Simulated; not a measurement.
# TiOs: further runs on the relaxed cell, part 2 of 3

The task, for TiOs: compute bands, density of states and charges, compare with the cell as listed and measure the bulk modulus from energies at several volumes.

DFT PBE, scalar-relativistic, plane waves, PAW. Earlier steps stand in the parts before.

### 8 The cell scaled to 0.97 of its volume

input.yaml reads:

```yaml
crystal:
  lattice:
    - [3.0634883951, 0.0, 0.0]
    - [0.0, 3.0634883951, 0.0]
    - [0.0, 0.0, 3.0634883951]
  atoms:
    - { symbol: Ti, position: [0.5, 0.5, 0.5] }
    - { symbol: Os, position: [0.0, 0.0, 0.0] }
basis:
  ecutwfc: 420
kpoints:
  mp_grid: { grid: [14, 14, 14] }
hamiltonian:
  xc: pbe
scf:
  occupations: { method: gaussian, width: 0.1 }
output:
  forces: true
  stress: true
  eigenvalues: true
  write_density: true
  write_potential: true
  elf: true
  volumetric_format: npy
```

On the command line:

```console
dft run input.yaml --threads 1 --pin off --max-ram 2560MiB --backend cpu --events-out ev --progress --plain --runs-dir out
```

Standard output:

```text
Warning: RAYON_NUM_THREADS=1 ignored (pool sized by the plan → 1); use --threads N
Engine: dft, aarch64-unknown-linux-gnu
Pseudopotentials: kind: paw
Pseudopotential: Ti, paw, valence charge 12, recommended cutoff 420 eV (normal), Ti.paw
Pseudopotential: Os, paw, valence charge 16, recommended cutoff 420 eV (normal), Os.paw
Functional definition: PBE
  parameter kappa = 0.804
  parameter beta = 0.06672455060314922
  exchange = pbe_x(kappa = kappa, mu = beta*pi^2/3)
  correlation = pbe_c(beta = beta)
Crystal: 2 atoms, lattice volume = 28.751 Å³
Basis set: ecut = 420 eV, 587 PW (Γ), exchange–correlation on 48×48×48 points (8 copies of the dense FFT grid, shifted against one another)
Bands: 18, of which v1, the nominal top of the filled ones, is band 14 counted from 1 (13 counted from 0)
Symmetry: 48 space group operations
Space group: Pm-3m (ITA 221), of the structure as read, at distance tolerance 3.1e-5 Å
k-points: 120 of 2744
Non-local potential: Ti, projectors of the file, l = 0: 3, l = 1: 2, l = 2: 3, l = 3: 1
Non-local potential: Os, projectors of the file, l = 0: 3, l = 1: 2, l = 2: 2, l = 3: 1
PAW form: soft (Blöchl's): semilocal exchange-correlation on the pseudo side does not see the compensation charge
PAW one-centre angular grid: Ti, 590 points (default); XC on 64 Gauss nodes
PAW one-centre angular grid: Os, 590 points (default); XC on 64 Gauss nodes
Initial density: superposition of atomic densities (neutral atoms: chi_scale 0, normalization atom), corrected by the library's trained network
Initial wavefunctions: pseudopotential atomic-orbital guess
Functional: x = pbe(κ = 0.804, μ = 0.2195149727645171), c = pbe(β = 0.06672455060314922)
SCF iter   1: F=—  HF=-13885.598567 eV  |F-HF|=—  |Δ(HF+E_count)|=         —  Δρ=2.35e-3  dr2=1.68e-3  ethr=1.77e-3  ⟨swp⟩=4.2  Hψ=8485  notcnv=0
preconditioner: auto → none  [metal: Δε(μ)=0.025 eV  Ē_g=5.027 eV  σ=0.100 eV  W_gap=0.14  n_scr=6 (ndim 8)  ℏωp=24.0 eV  f_vac=0.000  D(μ)=0.42/eV (n_scr^D=0)  sad-step TF]
SCF iter   2: F=—  HF=-13885.598992 eV  |F-HF|=—  |Δ(HF+E_count)|=   4.25e-4  Δρ=1.55e-3  dr2=9.03e-4  ethr=6.01e-6  ⟨swp⟩=2.0  Hψ=3503  notcnv=0
SCF iter   3: F=—  HF=-13885.598996 eV  |F-HF|=—  |Δ(HF+E_count)|=   3.71e-6  Δρ=2.50e-4  dr2=1.72e-5  ethr=3.23e-6  ⟨swp⟩=1.9  Hψ=2345  notcnv=0
SCF iter   4: F=—  HF=-13885.599001 eV  |F-HF|=—  |Δ(HF+E_count)|=   5.33e-6  Δρ=8.47e-5  dr2=7.39e-7  ethr=6.13e-8  ⟨swp⟩=2.4  Hψ=3279  notcnv=0
iter 5 did not close the SCF: its close was put off for the readings that it lacked (scf_convergence_deferred on its scf_iter line)
SCF iter   5: F=-13885.599002 eV  HF=-13885.599002 eV  |F-HF|=6.16e-9  |Δ(HF+E_count)|=   6.03e-7  Δρ=9.84e-6  dr2=1.01e-8  ethr=2.64e-9  ⟨swp⟩=2.6  Hψ=3621  notcnv=0
SCF iter   6: F=-13885.599002 eV  HF=-13885.599002 eV  |F-HF|=1.40e-10  |Δ(HF+E_count)|=   1.04e-8  Δρ=1.38e-6  dr2=1.72e-10  ethr=3.62e-11  ⟨swp⟩=4.2  Hψ=11240  notcnv=0
SCF 1 converged in 6 iterations: F = -13885.599002 eV  dr2 = 1.72e-10
SCF converged after 6 iterations
Free energy (F): -13885.599002 eV
Harris-Foulkes:  -13885.599002 eV  (|F-HF|=1.40e-10)
Internal energy: -13885.596851 eV  (E = F + TS)
E sigma→0 (E₀):  -13885.597926 eV
Entropy (-TS):   -0.002151 eV (-1.076 meV/atom)
Fermi energy:    20.728968 eV
--- Per-component energies (eV) ---
  E_band       = -214.521108
  E_kinetic    = 837.938438
  E_local      = -1555.017248  (includes V_loc(G=0)·N_el)
  E_nonlocal   = 4.256666
  E_hartree    = 643.262034
  E_xc         = -366.100091
  E_vxc        = -408.577078  (∫ρ·V_xc dr)
  E_paw        = -10058.915661  (= ΣΔE_a)
  E_vpaw       = -379.646178  (= ΣTr[D̂ρ^β])
  E_aug_tail   = 0.000033  (compensation charges beyond the density's cutoff)
  E_ewald      = -3391.021022
  E_smearing   = -0.002151  (= −TS)
  E_closure    = 0.000000  (closes the sum)
  Σ components = -13885.599002   (vs F -13885.599002, Δ=0.00e0)
--- Forces (eV/Å), atoms counted from 1 ---
  atom   1  Ti     0.00000000    -0.00000000     0.00000000
  atom   2  Os    -0.00000000     0.00000000    -0.00000000
  max |Σ_I F_I| component: 1.72e-29 eV/Å
--- Stress (GPa, compression-positive) ---
        8.005703      -0.000000       0.000000
       -0.000000       8.005703       0.000000
        0.000000       0.000000       8.005703
  P = ⅓ Tr σ = 8.0057 GPa (80.057 kbar)
--- Band table (eV; the first three rows and the last of 120) ---
  k-point 0: bands = ["-65.1849", "-36.1943", "-24.5765", "-24.5765", "-24.5765", "-12.3424", "-12.3424", "-12.3424", "12.1379", "15.3429", "15.3429", "19.3761", "19.3761", "19.3761", "22.6321", "22.6321", "24.4861", "24.4861"]
  k-point 1: bands = ["-65.1846", "-36.1934", "-24.5838", "-24.5755", "-24.5755", "-12.3560", "-12.3426", "-12.3426", "12.2520", "15.3968", "15.4304", "19.3546", "19.3546", "19.4181", "22.5144", "22.6735", "24.2295", "24.2295"]
  k-point 2: bands = ["-65.1838", "-36.1910", "-24.6042", "-24.5728", "-24.5728", "-12.3941", "-12.3431", "-12.3431", "12.5840", "15.5562", "15.6814", "19.2974", "19.2974", "19.5417", "22.1800", "22.7888", "23.6314", "23.6314"]
  k-point 119: bands = ["-65.1669", "-36.1256", "-24.7034", "-24.7034", "-24.7034", "-12.5578", "-12.5578", "-12.5578", "17.0006", "17.0006", "17.0006", "19.1494", "19.1494", "19.1494", "22.1281", "22.1281", "23.8113", "23.8113"]
```

Run time: 4.4 s. Hardware: 1 thread of Arm Neoverse V1, shared host; peak memory 0.34 GiB.

Density in a lattice plane of the grid's cell (edges 3.06 and 3.06 Å, at 0.000 of the third edge), which holds Os.

Values in e/Å³, 12 rows by 12 columns:
```
7.65 7.10 4.67 1.69 0.62 0.36 0.31 0.36 0.62 1.69 4.67 7.10
5.40 4.67 2.82 1.08 0.51 0.33 0.29 0.33 0.51 1.08 2.82 4.67
2.00 1.69 1.08 0.60 0.38 0.29 0.26 0.29 0.38 0.60 1.08 1.69
0.67 0.62 0.51 0.38 0.30 0.25 0.23 0.25 0.30 0.38 0.51 0.62
0.38 0.36 0.33 0.29 0.25 0.21 0.20 0.21 0.25 0.29 0.33 0.36
0.32 0.31 0.29 0.26 0.23 0.20 0.19 0.20 0.23 0.26 0.29 0.31
0.38 0.36 0.33 0.29 0.25 0.21 0.20 0.21 0.25 0.29 0.33 0.36
0.67 0.62 0.51 0.38 0.30 0.25 0.23 0.25 0.30 0.38 0.51 0.62
2.00 1.69 1.08 0.60 0.38 0.29 0.26 0.29 0.38 0.60 1.08 1.69
5.40 4.67 2.82 1.08 0.51 0.33 0.29 0.33 0.51 1.08 2.82 4.67
7.65 7.10 4.67 1.69 0.62 0.36 0.31 0.36 0.62 1.69 4.67 7.10
7.77 7.65 5.40 2.00 0.67 0.38 0.32 0.38 0.67 2.00 5.40 7.65
```
Columns run along the first of these edges and rows up along the second, over one cell in 12 and 12 even steps from the bottom left corner. Atoms in the plane (fractional): Os at (0.00, 0.00).

ELF in the same plane.

Values, 12 rows by 12 columns:
```
0.47 0.61 0.65 0.42 0.24 0.34 0.47 0.34 0.24 0.42 0.65 0.61
0.62 0.65 0.58 0.37 0.29 0.40 0.48 0.40 0.29 0.37 0.58 0.65
0.42 0.42 0.37 0.32 0.36 0.43 0.47 0.43 0.36 0.32 0.37 0.42
0.21 0.24 0.29 0.36 0.40 0.40 0.39 0.40 0.40 0.36 0.29 0.24
0.31 0.34 0.40 0.43 0.40 0.33 0.29 0.33 0.40 0.43 0.40 0.34
0.46 0.47 0.48 0.47 0.39 0.29 0.24 0.29 0.39 0.47 0.48 0.47
0.31 0.34 0.40 0.43 0.40 0.33 0.29 0.33 0.40 0.43 0.40 0.34
0.21 0.24 0.29 0.36 0.40 0.40 0.39 0.40 0.40 0.36 0.29 0.24
0.42 0.42 0.37 0.32 0.36 0.43 0.47 0.43 0.36 0.32 0.37 0.42
0.62 0.65 0.58 0.37 0.29 0.40 0.48 0.40 0.29 0.37 0.58 0.65
0.47 0.61 0.65 0.42 0.24 0.34 0.47 0.34 0.24 0.42 0.65 0.61
0.23 0.47 0.62 0.42 0.21 0.31 0.46 0.31 0.21 0.42 0.62 0.47
```
Columns run along the first of these edges and rows up along the second, over one cell in 12 and 12 even steps from the bottom left corner. Atoms in the plane (fractional): Os at (0.00, 0.00).

Both are smooth fields of the valence electrons: close to the nuclei they are not physical.

Outside the cores ELF peaks at 0.48 between the atoms, 1.6 Å from Os.

### 9 Changing settings: n_extra_bands 8

Edit input.yaml of step 8 so:

```diff
@@ -16,9 +16,6 @@
   occupations: { method: gaussian, width: 0.1 }
+  n_extra_bands: 8
 output:
   forces: true
+  eigenvalues: true
   stress: true
-  eigenvalues: true
-  write_density: true
-  write_potential: true
-  elf: true
-  volumetric_format: npy
```

On the command line:

```console
dft run input.yaml --threads 1 --pin off --max-ram 2560MiB --backend cpu --events-out ev --progress --plain --runs-dir out
```

Standard output (excerpt; [...] marks lines left out):

```text
Warning: RAYON_NUM_THREADS=1 ignored (pool sized by the plan → 1); use --threads N
scf.n_extra_bands = 8 over 14 filled bands (N_el = 28.0): the run solves 22 bands
[...]
Pseudopotentials: kind: paw
Pseudopotential: Ti, paw, valence charge 12, recommended cutoff 420 eV (normal), Ti.paw
Pseudopotential: Os, paw, valence charge 16, recommended cutoff 420 eV (normal), Os.paw
Functional definition: PBE
[...]
Crystal: 2 atoms, lattice volume = 28.751 Å³
[...]
Entropy (-TS):   -0.002151 eV (-1.076 meV/atom)
Fermi energy:    20.728969 eV
[...]
--- Forces (eV/Å), atoms counted from 1 ---
  atom   1  Ti     0.00000000    -0.00000000    -0.00000000
  atom   2  Os    -0.00000000    -0.00000000    -0.00000000
[...]
--- Stress (GPa, compression-positive) ---
        8.005703      -0.000000       0.000000
       -0.000000       8.005703       0.000000
        0.000000       0.000000       8.005703
  P = ⅓ Tr σ = 8.0057 GPa (80.057 kbar)
--- Band table (eV; the first three rows and the last of 120) ---
[... band rows left out ...]
[...]
```

Wall time 3.6 s (1 thread of Arm Neoverse V1, shared host); peak memory 0.35 GiB.

| run | ending | energy change | pressure (GPa) | gap (eV) | force (eV/Å) | cycles | time |
| --- | --- | --- | --- | --- | --- | --- | --- |
| step 8 | converged | 0 | 8.0 | 0.00 | 0.00 | 6 | 4.4 s |
| variant | converged | 0.0 meV/atom | 8.0 | 0.00 | 0.00 | 6 | 3.6 s |

Energy and cycle count are those of the reference, so the change (band count) left the result and the number of cycles as they were.

### 10 Point at V/V0 = 1.03

input.yaml reads:

```yaml
crystal:
  lattice:
    - [3.1253937283, 0.0, 0.0]
    - [0.0, 3.1253937283, 0.0]
    - [0.0, 0.0, 3.1253937283]
  atoms:
    - { symbol: Ti, position: [0.5, 0.5, 0.5] }
    - { symbol: Os, position: [0.0, 0.0, 0.0] }
basis:
  ecutwfc: 420
kpoints:
  mp_grid: { grid: [14, 14, 14] }
hamiltonian:
  xc: pbe
scf:
  occupations: { method: gaussian, width: 0.1 }
output:
  forces: true
  stress: true
  eigenvalues: true
```

On the command line:

```console
dft run input.yaml --threads 1 --pin off --max-ram 2560MiB --backend cpu --events-out ev --progress --plain --runs-dir out
```

Standard output (excerpt; [...] marks lines left out):

```text
Warning: RAYON_NUM_THREADS=1 ignored (pool sized by the plan → 1); use --threads N
[...]
Pseudopotentials: kind: paw
Pseudopotential: Ti, paw, valence charge 12, recommended cutoff 420 eV (normal), Ti.paw
Pseudopotential: Os, paw, valence charge 16, recommended cutoff 420 eV (normal), Os.paw
Functional definition: PBE
[...]
Crystal: 2 atoms, lattice volume = 30.529 Å³
[...]
  atom   2  Os    -0.00000000     0.00000000    -0.00000000
[...]
--- Stress (GPa, compression-positive) ---
       -6.846358       0.000000       0.000000
        0.000000      -6.846358       0.000000
        0.000000       0.000000      -6.846358
  P = ⅓ Tr σ = -6.8464 GPa (-68.464 kbar)
--- Band table (eV; the first three rows and the last of 120) ---
  k-point 0: bands = ["-66.5657", "-37.7448", "-25.9432", "-25.9432", "-25.9432", "-13.8947", "-13.8947", "-13.8947", "11.0196", "14.3659", "14.3659", "18.0586", "18.0586", "18.0586", "21.0914", "21.0914", "22.7675", "22.7675"]
[...]
```

It took 3.3 s on 1 thread of Arm Neoverse V1, shared host; peak memory 0.34 GiB.

### 11 Variant: mixing.algorithm msr1, mixing.beta 0.9

Edit input.yaml of step 10 so:

```diff
@@ -16,5 +16,6 @@
   occupations: { method: gaussian, width: 0.1 }
+  mixing: { algorithm: msr1, beta: 0.9 }
 output:
   forces: true
+  eigenvalues: true
   stress: true
-  eigenvalues: true
```

On the command line:

```console
dft run input.yaml --threads 1 --pin off --max-ram 2560MiB --backend cpu --events-out ev --progress --plain --runs-dir out
```

Standard output (excerpt; [...] marks lines left out):

```text
Warning: RAYON_NUM_THREADS=1 ignored (pool sized by the plan → 1); use --threads N
[...]
Pseudopotentials: kind: paw
Pseudopotential: Ti, paw, valence charge 12, recommended cutoff 420 eV (normal), Ti.paw
Pseudopotential: Os, paw, valence charge 16, recommended cutoff 420 eV (normal), Os.paw
Functional definition: PBE
[...]
Crystal: 2 atoms, lattice volume = 30.529 Å³
[...]
  atom   2  Os    -0.00000000    -0.00000000    -0.00000000
[...]
--- Stress (GPa, compression-positive) ---
       -6.846403       0.000000       0.000000
        0.000000      -6.846403       0.000000
        0.000000       0.000000      -6.846403
  P = ⅓ Tr σ = -6.8464 GPa (-68.464 kbar)
--- Band table (eV; the first three rows and the last of 120) ---
  k-point 0: bands = ["-66.5657", "-37.7448", "-25.9432", "-25.9432", "-25.9432", "-13.8947", "-13.8947", "-13.8947", "11.0196", "14.3659", "14.3659", "18.0587", "18.0587", "18.0587", "21.0914", "21.0914", "22.7675", "22.7675"]
[...]
```

Run time: 4.3 s. Hardware: 1 thread of Arm Neoverse V1, shared host; peak memory 0.34 GiB.

| run | ending | energy change | pressure (GPa) | gap (eV) | force (eV/Å) | cycles | time |
| --- | --- | --- | --- | --- | --- | --- | --- |
| step 10 | converged | 0 | -6.8 | 0.00 | 0.00 | 6 | 3.3 s |
| variant | converged | 0.0 meV/atom | -6.8 | 0.00 | 0.00 | 6 | 4.3 s |

Energy and cycle count are those of the reference, so the change (mixing) left the result and the number of cycles as they were.

### 12 Point at V/V0 = 0.94

Edit input.yaml of step 10 so:

```diff
@@ -2,5 +2,5 @@
   lattice:
-    - [3.1253937283, 0.0, 0.0]
-    - [0.0, 3.1253937283, 0.0]
-    - [0.0, 0.0, 3.1253937283]
+    - [3.0315747369, 0.0, 0.0]
+    - [0.0, 3.0315747369, 0.0]
+    - [0.0, 0.0, 3.0315747369]
   atoms:
@@ -20 +20,5 @@
   eigenvalues: true
+  write_density: true
+  write_potential: true
+  elf: true
+  volumetric_format: npy
```

On the command line:

```console
dft run input.yaml --threads 1 --pin off --max-ram 2560MiB --backend cpu --events-out ev --progress --plain --runs-dir out
```

Standard output (excerpt; [...] marks lines left out):

```text
[...]
SCF converged after 6 iterations
Free energy (F): -13885.529189 eV
[...]
E sigma→0 (E₀):  -13885.528055 eV
Entropy (-TS):   -0.002268 eV (-1.134 meV/atom)
Fermi energy:    21.520739 eV
[...]
--- Forces (eV/Å), atoms counted from 1 ---
  atom   1  Ti     0.00000000     0.00000000     0.00000000
  atom   2  Os    -0.00000000     0.00000000    -0.00000000
[...]
--- Stress (GPa, compression-positive) ---
       17.402185       0.000000       0.000000
        0.000000      17.402185       0.000000
        0.000000       0.000000      17.402185
  P = ⅓ Tr σ = 17.4022 GPa (174.022 kbar)
--- Band table (eV; the first three rows and the last of 120) ---
  k-point 0: bands = ["-64.4323", "-35.3528", "-23.8321", "-23.8321", "-23.8321", "-11.4986", "-11.4986", "-11.4986", "12.7582", "15.8718", "15.8718", "20.0932", "20.0932", "20.0932", "23.4701", "23.4701", "25.4243", "25.4243"]
[...]
```

Wall time 4.3 s (1 thread of Arm Neoverse V1, shared host); peak memory 0.34 GiB.

Density in a lattice plane of the grid's cell (edges 3.03 and 3.03 Å, at 0.000 of the third edge), which holds Os.

Ten even steps from '0' (0.20 e/Å³) to '9' (7.90 e/Å³):
```
999864210000000001246899
998753110000000001135789
776542100000000000124567
544321000000000000012344
222110000000000000001122
110000000000000000000001
000000000000000000000000
000000000000000000000000
000000000000000000000000
000000000000000000000000
000000000000000000000000
000000000000000000000000
000000000000000000000000
110000000000000000000001
222110000000000000001122
544321000000000000012344
776542100000000000124567
998753110000000001135789
999864210000000001246899
999964210000000001246999
```
Columns run along the first of these edges and rows up along the second, over one cell in 24 and 20 even steps from the bottom left corner. Atoms in the plane (fractional): Os at (0.00, 0.00).

ELF in the same plane.

Values, 12 rows by 12 columns:
```
0.47 0.60 0.65 0.42 0.24 0.34 0.47 0.34 0.24 0.42 0.65 0.60
0.62 0.65 0.59 0.38 0.29 0.40 0.48 0.40 0.29 0.38 0.59 0.65
0.43 0.42 0.38 0.32 0.36 0.43 0.47 0.43 0.36 0.32 0.38 0.42
0.22 0.24 0.29 0.36 0.40 0.40 0.39 0.40 0.40 0.36 0.29 0.24
0.31 0.34 0.40 0.43 0.40 0.33 0.29 0.33 0.40 0.43 0.40 0.34
0.46 0.47 0.48 0.47 0.39 0.29 0.24 0.29 0.39 0.47 0.48 0.47
0.31 0.34 0.40 0.43 0.40 0.33 0.29 0.33 0.40 0.43 0.40 0.34
0.22 0.24 0.29 0.36 0.40 0.40 0.39 0.40 0.40 0.36 0.29 0.24
0.43 0.42 0.38 0.32 0.36 0.43 0.47 0.43 0.36 0.32 0.38 0.42
0.62 0.65 0.59 0.38 0.29 0.40 0.48 0.40 0.29 0.38 0.59 0.65
0.47 0.60 0.65 0.42 0.24 0.34 0.47 0.34 0.24 0.42 0.65 0.60
0.23 0.47 0.62 0.43 0.22 0.31 0.46 0.31 0.22 0.43 0.62 0.47
```
Columns run along the first of these edges and rows up along the second, over one cell in 12 and 12 even steps from the bottom left corner. Atoms in the plane (fractional): Os at (0.00, 0.00).

Both are smooth fields of the valence electrons: close to the nuclei they are not physical.

Outside the cores ELF peaks at 0.48 between the atoms, 1.6 Å from Os.

### 13 Variant: pseudopotentials.kind nc

Edit input.yaml of step 12 so:

```diff
@@ -14,2 +14,3 @@
   xc: pbe
+  pseudopotentials: { kind: nc }
 scf:
@@ -18,7 +19,3 @@
   forces: true
+  eigenvalues: true
   stress: true
-  eigenvalues: true
-  write_density: true
-  write_potential: true
-  elf: true
-  volumetric_format: npy
```

On the command line:

```console
dft run input.yaml --threads 1 --pin off --max-ram 2560MiB --backend cpu --events-out ev --progress --plain --runs-dir out
```

Standard output (excerpt; [...] marks lines left out):

```text
Warning: basis.ecutwfc = 420 eV is below the records' recommended 1155 eV, and the density's cutoff is lower with it unless basis.ecutrho_ratio is high enough to keep the records' density cutoff: compare with a run at a higher cutoff
Warning: RAYON_NUM_THREADS=1 ignored (pool sized by the plan → 1); use --threads N
[...]
Pseudopotentials: kind: nc
Pseudopotential: Ti, nc, valence charge 12, recommended cutoff 1155 eV (normal), Ti.nc.paw
Pseudopotential: Os, nc, valence charge 16, recommended cutoff 1006.821291 eV (normal), Os.nc.paw
Functional definition: PBE
[...]
--- Forces (eV/Å), atoms counted from 1 ---
  atom   1  Ti     0.00000000    -0.00000000     0.00000000
  atom   2  Os    -0.00000000    -0.00000000     0.00000000
[...]
--- Stress (GPa, compression-positive) ---
       27.542504      -0.000000       0.000000
       -0.000000      27.542504       0.000000
        0.000000       0.000000      27.542504
  P = ⅓ Tr σ = 27.5425 GPa (275.425 kbar)
--- Band table (eV; the first three rows and the last of 120) ---
  k-point 0: bands = ["-62.0794", "-38.3916", "-22.6218", "-22.6218", "-22.6218", "-15.2098", "-15.2098", "-15.2098", "13.3750", "16.7092", "16.7092", "21.2675", "21.2675", "21.2675", "25.9918", "25.9918", "28.5846", "28.5846"]
[...]
```

Wall time 4.4 s (1 thread of Arm Neoverse V1, shared host); peak memory 0.26 GiB.

| run | ending | energy change | pressure (GPa) | gap (eV) | force (eV/Å) | cycles | time |
| --- | --- | --- | --- | --- | --- | --- | --- |
| step 12 | converged | - | 17.4 | 0.00 | 0.00 | 6 | 4.3 s |
| variant | converged | not comparable | 27.5 | 0.00 | 0.00 | 8 | 4.4 s |

After a change of potentials the difference of the totals has no physical meaning; the pressure goes from 17.4 to 27.5 GPa. The cutoff is far under what these potentials recommend, so these values carry a basis error that can be large.

### 14 Volume × 1.06

input.yaml reads:

```yaml
crystal:
  lattice:
    - [3.1554474347, 0.0, 0.0]
    - [0.0, 3.1554474347, 0.0]
    - [0.0, 0.0, 3.1554474347]
  atoms:
    - { symbol: Ti, position: [0.5, 0.5, 0.5] }
    - { symbol: Os, position: [0.0, 0.0, 0.0] }
basis:
  ecutwfc: 420
kpoints:
  mp_grid: { grid: [14, 14, 14] }
hamiltonian:
  xc: pbe
scf:
  occupations: { method: gaussian, width: 0.1 }
output:
  forces: true
  stress: true
  eigenvalues: true
```

On the command line:

```console
dft run input.yaml --threads 1 --pin off --max-ram 2560MiB --backend cpu --events-out ev --progress --plain --runs-dir out
```

Standard output (excerpt; [...] marks lines left out):

```text
[...]
SCF converged after 6 iterations
Free energy (F): -13885.546493 eV
[...]
E sigma→0 (E₀):  -13885.545615 eV
Entropy (-TS):   -0.001756 eV (-0.878 meV/atom)
Fermi energy:    18.631790 eV
[...]
--- Forces (eV/Å), atoms counted from 1 ---
  atom   1  Ti     0.00000000    -0.00000000     0.00000000
  atom   2  Os    -0.00000000    -0.00000000     0.00000000
[...]
--- Stress (GPa, compression-positive) ---
      -12.666679       0.000000       0.000000
        0.000000     -12.666679       0.000000
        0.000000       0.000000     -12.666679
  P = ⅓ Tr σ = -12.6667 GPa (-126.667 kbar)
--- Band table (eV; the first three rows and the last of 120) ---
  k-point 0: bands = ["-67.2002", "-38.4600", "-26.5717", "-26.5717", "-26.5717", "-14.6099", "-14.6099", "-14.6099", "10.5140", "13.9137", "13.9137", "17.4522", "17.4522", "17.4522", "20.3818", "20.3818", "21.9786", "21.9786"]
[...]
```

It took 3.2 s on 1 thread of Arm Neoverse V1, shared host; peak memory 0.35 GiB.

(Part 2 of 3 ends here.)
